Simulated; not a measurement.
Wanted: the native input for a run.

| Item | Value |
| --- | --- |
| Task | single point |
| Functional | PBE |
| Potentials or basis | all-electron LAPW, scalar-relativistic |
| Cutoff | 270 eV (chosen from the basis error) |
| Basis error allowed | 0.001 eV/atom |
| k mesh | 11 × 11 × 6 |
| Occupations | fermi-dirac, width 0.05 eV |
| Spin | no spin polarisation |

MoRu:

```
CELL_PARAMETERS angstrom
2.77741 0.00000 0.00000
-1.38871 2.40531 0.00000
0.00000 0.00000 4.46371
ATOMIC_POSITIONS crystal
Ru 0.33815 0.65896 0.50709
Mo 0.66600 0.34211 0.99395
```

The cell comes from a database or a generator and needn't be the stable form of this composition.

The cell isn't the ideal one: atoms moved at random, drawn with an rms of 0.05 Å.

One way to write it, as run:

input.yaml

```yaml
crystal:
  lattice:
    - [2.777414796, 0.0, 0.0]
    - [-1.388707398, 2.4053117702, 0.0]
    - [0.0, 0.0, 4.463707]
  atoms:
    - { symbol: Ru, position: [0.338155, 0.658956, 0.507089] }
    - { symbol: Mo, position: [0.665995, 0.342106, -0.006054] }
kpoints:
  mp_grid: { grid: [11, 11, 6] }
scf:
  occupations: { method: fermi_dirac, width: 0.05 }
hamiltonian:
  xc: pbe
  pseudopotentials: { kind: all_electron, lapw: { basis_error: 0.001 } }
output:
  forces: true
  stress: true
  eigenvalues: true
  populations: true
```

Potentials or basis: all-electron LAPW, scalar-relativistic.

Command:

```sh
$ dft run input.yaml --threads 1 --pin off --max-ram 3072MiB --backend cpu --events-out ev --progress --plain --runs-dir out
```

Results of the run:

The pressure is -2.0 GPa. The largest force is 0.238 eV/Å and the band gap on the k mesh is none (metal or under the smearing width).

Run time: 4 min on 1 thread of Arm Neoverse V1, with other jobs on the host, peak memory 1 GiB.
